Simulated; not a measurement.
**CH6FNSi: one molecule under many settings**

How do the results and run time of CH6FNSi respond when the settings are drawn wide?

Computed with an electronic-structure code, Gaussian basis. Level: the settings change from run to run.

## Step 1: The geometry

An earlier PBE0-D4 in a triple-zeta def2 set relaxation fixed the geometry.

SMILES `FCN[SiH3]`, 10 atoms, charge 0, spin multiplicity 1.

Atoms are counted from 1 here; the program's logs count them from 0.

Bond lengths: F1–C2 1.402 Å, C2–N3 1.404 Å, C2–H5 1.093 Å, C2–H6 1.093 Å, N3–Si4 1.733 Å, N3–H7 1.009 Å, Si4–H8 1.485 Å, Si4–H9 1.485 Å, Si4–H10 1.488 Å. Angles: F1–C2–N3 112.9°, F1–C2–H5 105.9°, F1–C2–H6 106.1°, N3–C2–H5 111.3°, N3–C2–H6 110.2°, H5–C2–H6 110.2°, C2–N3–Si4 123.3°, C2–N3–H7 113.7°, Si4–N3–H7 118.1°, N3–Si4–H8 107.5°, N3–Si4–H9 106.5°, N3–Si4–H10 115.0°, H8–Si4–H9 111.2°, H8–Si4–H10 108.1°, H9–Si4–H10 108.6°.

## Step 2: SPW92/def2-mTZVPP

Set apart from the defaults: atoms shaken by 0.15 Å, a point charge of 0.50 e beside it, relativity set to none, high accuracy, the search for lower states set to off.

File in.yaml:

```yaml
crystal:
  periodic: [false, false, false]
  atoms:
    - {symbol: F, position_ang: [-1.297132, 0.960405, -1.349240]}
    - {symbol: C, position_ang: [-0.069438, 1.141039, -0.670341]}
    - {symbol: N, position_ang: [0.409267, -0.094108, -0.228263]}
    - {symbol: Si, position_ang: [-0.010003, -1.218250, 0.698028]}
    - {symbol: H, position_ang: [0.392482, 2.018846, -1.461491]}
    - {symbol: H, position_ang: [-0.587065, 1.628869, 0.026801]}
    - {symbol: H, position_ang: [1.089329, -0.338521, -1.142992]}
    - {symbol: H, position_ang: [1.402485, -1.697703, 1.606886]}
    - {symbol: H, position_ang: [-0.434848, -0.269629, 1.843834]}
    - {symbol: H, position_ang: [-0.944318, -1.924839, 0.284249]}
basis:
  gaussian: {orbitals: def2-mTZVPP, point_charges: [{charge: 0.50, position_ang: [5.097, 0.723, 0.541]}]}
hamiltonian: {xc: {name: SPW92}, pseudopotentials: {relativity: none}}
accuracy: high
scf: {lower_state_search: off}
output: {forces: true}
```

Started as:

```console
> dft run in.yaml --threads 2 --pin off --events-out ev --progress --plain --max-ram 4352MiB
```

What it wrote:

```text
Functional definition: SPW92
  name "SPW92"
  cite "Dirac, Proc. Camb. Phil. Soc. 26, 376 (1930) doi:10.1017/S0305004100016108"
  cite "Slater, Phys. Rev. 81, 385 (1951) doi:10.1103/PhysRev.81.385"
  cite "Perdew & Wang, Phys. Rev. B 45, 13244 (1992) doi:10.1103/PhysRevB.45.13244"
  exchange = slater_x
  correlation = pw_c
these checks for a lower state are left out or cut short: stability, starts, cluster_reference, orbital_swaps, neighbouring_geometries, increment
2650 factors; integrals over basis functions are off by at most 3.6e-9 eV
mean field evaluation 1: about -13134.2730 eV, gradient 7.5e1 eV
mean field evaluation 2: about -13095.8168 eV, gradient 1.4e2 eV
mean field evaluation 4: about -13145.1550 eV, gradient 1.5e1 eV
mean field evaluation 8: about -13145.5042 eV, gradient 2.7e-1 eV
mean field evaluation 16: about -13145.5044 eV, gradient 1.1e-5 eV
mean field -13145.50440701 eV, -483.0883766146 hartree, gradient 5.3e-8 eV, S^2 0.000000; 0 other end points of the search recorded, 0 dependent functions left out
the calculation of the forces begins
reference -13145.50441077 eV, -483.0883767529 hartree; 21, 21 occupied and 103, 103 virtual orbitals, 2650 factors
Total energy: -13145.50441077 eV, -483.0883767529 hartree
Atom 0 at    -1.297132     0.960405    -1.349240 Å, force    -0.955206    -1.026719    -1.880904 eV/Å
Atom 1 at    -0.069438     1.141039    -0.670341 Å, force    -0.309529     0.553991    -3.311640 eV/Å
Atom 2 at     0.409267    -0.094108    -0.228263 Å, force     6.830029     7.077548   -11.141488 eV/Å
Atom 3 at    -0.010003    -1.218250     0.698028 Å, force     4.564017    -0.574587    10.890620 eV/Å
Atom 4 at     0.392482     2.018846    -1.461491 Å, force     0.209163    -2.827558     2.193140 eV/Å
Atom 5 at    -0.587065     1.628869     0.026801 Å, force    -0.635612     2.733372     4.551770 eV/Å
Atom 6 at     1.089329    -0.338521    -1.142992 Å, force    -1.886446    -0.079204     2.792001 eV/Å
Atom 7 at     1.402485    -1.697703     1.606886 Å, force    -1.928330    -0.122207    -1.625073 eV/Å
Atom 8 at    -0.434848    -0.269629     1.843834 Å, force    -0.529056    -0.700502    -0.182660 eV/Å
Atom 9 at    -0.944318    -1.924839     0.284249 Å, force    -5.350723    -5.030781    -2.313455 eV/Å
Dipole moment:     0.226642    -0.053470    -0.196045 e Å
Checks for a lower state left out: stability, starts, cluster_reference, orbital_swaps, neighbouring_geometries, increment
```

It took 5 s on 2 threads of Arm Neoverse V1, shared host.

Largest force 14.862 eV/Å, dipole 1.46 D.

## Step 3: CCSD/6-31++G**

Options: unrestricted orbitals, correlated electrons set to outside_noble_gas.

File in.yaml:

```yaml
crystal:
  periodic: [false, false, false]
  atoms:
    - {symbol: F, position_ang: [-1.309633, 0.908559, -1.435589]}
    - {symbol: C, position_ang: [-0.160834, 1.172256, -0.677100]}
    - {symbol: N, position_ang: [0.561631, 0.010845, -0.359387]}
    - {symbol: Si, position_ang: [0.076065, -1.102028, 0.877581]}
    - {symbol: H, position_ang: [0.440083, 1.862893, -1.273502]}
    - {symbol: H, position_ang: [-0.506721, 1.664109, 0.235776]}
    - {symbol: H, position_ang: [1.119043, -0.340950, -1.123068]}
    - {symbol: H, position_ang: [1.266307, -1.912020, 1.240809]}
    - {symbol: H, position_ang: [-0.384937, -0.280639, 2.025692]}
    - {symbol: H, position_ang: [-1.018006, -2.034226, 0.491686]}
basis:
  gaussian: {orbitals: "6-31++G**"}
magnetization: {spin_polarized: true, initial_magnetization: 0}
hamiltonian: {xc: {name: HF}}
correlation: {method: ccsd, electrons: outside_noble_gas}
```

Same command.

What it wrote:

```text
Functional definition: HF
  name "HF"
  cite "Fock, Z. Phys. 61, 126 (1930) doi:10.1007/BF01340294"
  parent pbe
  exchange = exact_x
  correlation = 0
1027 factors; integrals over basis functions are off by at most 9.1e-4 eV
mean field evaluation 1: about -13172.3851 eV, gradient 2.6e1 eV
mean field evaluation 2: about -13172.4553 eV, gradient 2.6e1 eV
mean field evaluation 4: about -13175.5034 eV, gradient 2.4e0 eV
mean field evaluation 8: about -13175.5463 eV, gradient 9.0e-4 eV
mean field evaluation 16: about -13175.5451 eV, gradient 3.7e-1 eV
mean field -13175.54631164 eV, -484.1923962465 hartree, gradient 3.8e-6 eV, S^2 0.000000; 0 other end points of the search recorded, 0 dependent functions left out
8 core orbitals not correlated: weight in the atoms' cores, before any rotation towards them, 1.000 or more for the frozen orbitals, at most 0.000 for the correlated occupied ones
reference -13175.54631164 eV, -484.1923962465 hartree; 13, 13 occupied and 95, 95 virtual orbitals, 1027 factors
second order -16.09860871 eV of doubles, -0.00000000 eV of singles
cycle   1  -16.61042367 eV  change   -5.1e-1 eV  update   9.8e-2
cycle   2  -17.05699438 eV  change   -4.5e-1 eV  update   2.8e-2
cycle   3  -17.17161105 eV  change   -1.1e-1 eV  update   1.4e-2
cycle   4  -17.17049396 eV  change    1.1e-3 eV  update   3.0e-3
cycle   5  -17.16844030 eV  change    2.1e-3 eV  update   1.3e-3
cycle   6  -17.16839554 eV  change    4.5e-5 eV  update   4.0e-4
cycle   7  -17.16831504 eV  change    8.0e-5 eV  update   1.5e-4
cycle   8  -17.16827696 eV  change    3.8e-5 eV  update   5.0e-5
cycle   9  -17.16828826 eV  change   -1.1e-5 eV  update   2.0e-5
Total energy: -13192.71459990 eV, -484.8233192032 hartree
```

Wall time 17 s (2 threads of Arm Neoverse V1, shared host); peak memory 1.3 GiB.

⟨S²⟩ 0.000, T1 0.012.

## Step 4: wB97/def2-SVP

in.yaml, as its differences from that of step 3:

```diff
@@ -14,5 +14,3 @@
 basis:
-  gaussian: {orbitals: "6-31++G**"}
-magnetization: {spin_polarized: true, initial_magnetization: 0}
-hamiltonian: {xc: {name: HF}}
-correlation: {method: ccsd, electrons: outside_noble_gas}
+  gaussian: {orbitals: def2-SVP}
+hamiltonian: {xc: {name: wB97}}
```

Same command.

What it wrote:

```text
Functional definition: wB97
  name "wB97"
  cite "Chai & Head-Gordon, J. Chem. Phys. 128, 084106 (2008) doi:10.1063/1.2834918"
  cite "Becke, J. Chem. Phys. 107, 8554 (1997) doi:10.1063/1.475007"
  parameter omega = 0.4/bohr
  parameter cx1 = 1.13116
  parameter cx2 = -2.74915
  parameter cx3 = 12.0900
  parameter cx4 = -5.71642
  parameter css1 = -2.55352
  parameter css2 = 11.8926
  parameter css3 = -26.9452
  parameter css4 = 17.0927
  parameter cos1 = 3.99051
  parameter cos2 = -17.0066
  parameter cos3 = 1.07292
  parameter cos4 = 8.88211
  # The coefficients of nought are those of the uniform gas.
  exchange = spin_sum(e_x_unif_sr(omega)*poly(b97_u_x, 1, cx1, cx2, cx3, cx4)) + exact_x_lr(omega)
  correlation = spin_sum(e_c_pw_same_spin*poly(b97_u_same, 1, css1, css2, css3, css4))
      + integral(e_c_pw_opposite_spin*poly(b97_u_opposite, 1, cos1, cos2, cos3, cos4))
1022 factors; their error is unknown
342 factors; integrals over basis functions are off by at most 1.2e-5 eV
mean field evaluation 1: about -13209.3575 eV, gradient 3.6e1 eV
mean field evaluation 2: about -13210.2496 eV, gradient 3.1e1 eV
mean field evaluation 4: about -13211.8881 eV, gradient 6.9e-1 eV
mean field evaluation 8: about -13211.8162 eV, gradient 2.5e-1 eV
mean field evaluation 16: about -13211.8164 eV, gradient 2.4e-5 eV
mean field -13211.81635012 eV, -485.5252955762 hartree, gradient 2.4e-5 eV, S^2 0.000000; 0 other end points of the search recorded, 0 dependent functions left out
reference -13211.81634146 eV, -485.5252952580 hartree; 21, 21 occupied and 69, 69 virtual orbitals, 1022 factors
Total energy: -13211.81634146 eV, -485.5252952580 hartree
```

It took 3.3 s on 2 threads of Arm Neoverse V1, shared host.

## Step 5: PBE/6-31++G**

Set apart from the defaults: the search for lower states set to full.

in.yaml, as its differences from that of step 4:

```diff
@@ -14,3 +14,5 @@
 basis:
-  gaussian: {orbitals: def2-SVP}
-hamiltonian: {xc: {name: wB97}}
+  gaussian: {orbitals: "6-31++G**"}
+hamiltonian: {xc: {name: PBE}}
+scf: {lower_state_search: full}
+output: {forces: true}
```

The command is unchanged.

What it wrote:

```text
Functional definition: PBE
  name "PBE"
  cite "Perdew, Burke & Ernzerhof, Phys. Rev. Lett. 77, 3865 (1996) doi:10.1103/PhysRevLett.77.3865"
  parent pbe
  parameter kappa = 0.804
  parameter beta = 0.06672455060314922
  exchange = pbe_x(kappa = kappa, mu = beta*pi^2/3)
  correlation = pbe_c(beta = beta)
1157 factors; their error is unknown
mean field evaluation 1: about -13199.4061 eV, gradient 6.8e1 eV
mean field evaluation 2: about -13163.3983 eV, gradient 1.3e2 eV
mean field evaluation 4: about -13209.1495 eV, gradient 1.2e1 eV
mean field evaluation 8: about -13209.3986 eV, gradient 1.7e-1 eV
mean field evaluation 16: about -13209.3474 eV, gradient 1.2e-4 eV
mean field -13209.34737296 eV, -485.4345623390 hartree, gradient 2.0e-5 eV, S^2 0.000000; 0 other end points of the search recorded, 0 dependent functions left out
the calculation of the forces begins
reference -13209.34746009 eV, -485.4345655411 hartree; 21, 21 occupied and 95, 95 virtual orbitals, 1157 factors
Total energy: -13209.34746009 eV, -485.4345655411 hartree
Atom 0 at    -1.309633     0.908559    -1.435589 Å, force    -0.935170    -0.152314    -0.611973 eV/Å
Atom 1 at    -0.160834     1.172256    -0.677100 Å, force     0.470565     0.251773     0.298559 eV/Å
Atom 2 at     0.561631     0.010845    -0.359387 Å, force     0.244700     0.207353     0.040481 eV/Å
Atom 3 at     0.076065    -1.102028     0.877581 Å, force    -0.134360    -0.388738     0.375769 eV/Å
Atom 4 at     0.440083     1.862893    -1.273502 Å, force     0.212231     0.244520    -0.200663 eV/Å
Atom 5 at    -0.506721     1.664109     0.235776 Å, force    -0.104203     0.178535     0.313904 eV/Å
Atom 6 at     1.119043    -0.340950    -1.123068 Å, force     0.310823    -0.189227    -0.393595 eV/Å
Atom 7 at     1.266307    -1.912020     1.240809 Å, force     0.183067    -0.124190     0.057960 eV/Å
Atom 8 at    -0.384937    -0.280639     2.025692 Å, force    -0.067349     0.129721     0.169922 eV/Å
Atom 9 at    -1.018006    -2.034226     0.491686 Å, force    -0.180305    -0.157432    -0.050362 eV/Å
Dipole moment:     0.353242     0.010595     0.068332 e Å
```

Wall time 2.1 s (2 threads of Arm Neoverse V1, shared host).

Largest force 1.128 eV/Å, dipole 1.73 D.

## Step 6: PBE/6-31G

Options: unrestricted orbitals, a point charge of 0.50 e beside it.

in.yaml, as its differences from that of step 5:

```diff
@@ -14,5 +14,4 @@
 basis:
-  gaussian: {orbitals: "6-31++G**"}
+  gaussian: {orbitals: 6-31G, point_charges: [{charge: 0.50, position_ang: [5.645, 0.294, -0.747]}]}
+magnetization: {spin_polarized: true, initial_magnetization: 0}
 hamiltonian: {xc: {name: PBE}}
-scf: {lower_state_search: full}
-output: {forces: true}
```

Launched as before.

What it wrote:

```text
Functional definition: PBE
  name "PBE"
  cite "Perdew, Burke & Ernzerhof, Phys. Rev. Lett. 77, 3865 (1996) doi:10.1103/PhysRevLett.77.3865"
  parent pbe
  parameter kappa = 0.804
  parameter beta = 0.06672455060314922
  exchange = pbe_x(kappa = kappa, mu = beta*pi^2/3)
  correlation = pbe_c(beta = beta)
666 factors; integrals over basis functions are off by at most 1.9e-4 eV
mean field evaluation 1: about -13199.9838 eV, gradient 3.9e1 eV
mean field evaluation 2: about -13180.9256 eV, gradient 7.2e1 eV
mean field evaluation 4: about -13206.2164 eV, gradient 6.2e0 eV
mean field evaluation 8: about -13206.3221 eV, gradient 3.2e-2 eV
mean field -13206.32209511 eV, -485.3233854286 hartree, gradient 4.0e-5 eV, S^2 0.000000; 0 other end points of the search recorded, 0 dependent functions left out
reference -13206.32212518 eV, -485.3233865337 hartree; 21, 21 occupied and 31, 31 virtual orbitals, 666 factors
Total energy: -13206.32212518 eV, -485.3233865337 hartree
```

Run time: 1.2 s. Hardware: 2 threads of Arm Neoverse V1, shared host.

⟨S²⟩ 0.000.

(Part 1 of 2 ends here.)
